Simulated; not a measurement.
The input (input.yaml):

```yaml
crystal:
  lattice:
    - [7.445127, 0.0, 0.0]
    - [0.0, 5.2645, 0.0]
    - [0.0, 0.0, 18.583845]
  atoms:
    - { symbol: Ca, position: [0.0, 0.0, 0.05381018] }
    - { symbol: F, position: [0.25000001, 0.25, 0.05381018] }
    - { symbol: F, position: [0.0, 0.25, 0.15396608] }
    - { symbol: Ca, position: [0.75000003, 0.5, 0.15396608] }
    - { symbol: F, position: [0.0, 0.75, 0.15396608] }
    - { symbol: F, position: [0.25000001, 0.75, 0.05381018] }
    - { symbol: Ca, position: [0.25000001, 0.5, 0.15396608] }
    - { symbol: F, position: [0.50000002, 0.75, 0.15396608] }
    - { symbol: F, position: [0.75000003, 0.75, 0.05381018] }
    - { symbol: Ca, position: [0.50000002, 0.0, 0.05381018] }
    - { symbol: F, position: [0.75000003, 0.25, 0.05381018] }
    - { symbol: F, position: [0.50000002, 0.25, 0.15396608] }
    - { symbol: Ca, position: [0.50000002, 0.0, 0.25412199] }
    - { symbol: F, position: [0.75000003, 0.25, 0.25412199] }
    - { symbol: F, position: [0.50000002, 0.25, 0.35427789] }
    - { symbol: Ca, position: [0.25000001, 0.5, 0.35427789] }
    - { symbol: F, position: [0.50000002, 0.75, 0.35427789] }
    - { symbol: F, position: [0.75000003, 0.75, 0.25412199] }
    - { symbol: Ca, position: [0.75000003, 0.5, 0.35427789] }
    - { symbol: F, position: [0.0, 0.75, 0.35427789] }
    - { symbol: F, position: [0.25000001, 0.75, 0.25412199] }
    - { symbol: Ca, position: [0.0, 0.0, 0.25412199] }
    - { symbol: F, position: [0.25000001, 0.25, 0.25412199] }
    - { symbol: F, position: [0.0, 0.25, 0.35427789] }
    - { symbol: Si, position: [0.50000002, 0.75, 0.45544103] }
    - { symbol: Cl, position: [0.16666667, 0.91666667, 0.4473695] }
    - { symbol: Cl, position: [0.6511363, 1.0415629, 0.50239902] }
    - { symbol: Cl, position: [0.24588077, 0.78924409, 0.50239902] }
    - { symbol: Cl, position: [0.50000002, 0.75, 0.57489962] }
basis:
  ecutwfc: 420.0
kpoints:
  mp_grid: { grid: [2, 2, 1] }
hamiltonian:
  xc: pbe
  pseudopotentials: { kind: paw, paw: { folder: soft_1 } }
scf:
  occupations: { method: gaussian, width: 0.02 }
  lower_state_search: "off"
relax:
  f_tol: 0.03
  max_steps: 60
  adjacent_minimum: "off"
  constraints: [{ sites: [0, 1, 5, 8, 9, 10] }]
output:
  write_density: true
  write_potential: true
  elf: true
  volumetric_format: npy
```

Launched with:

```bash
$ dft run input.yaml --threads 4 --pin off --max-ram 10240MiB --backend cpu --events-out ev --progress --plain --runs-dir out
```

Hardware: 4 threads of Arm Neoverse V1 (shared host).

**Question.** Roughly how long does this run take, and how much memory?

**Answer.** 3.5 min, with a peak of 2 GiB, for 29 ionic steps.
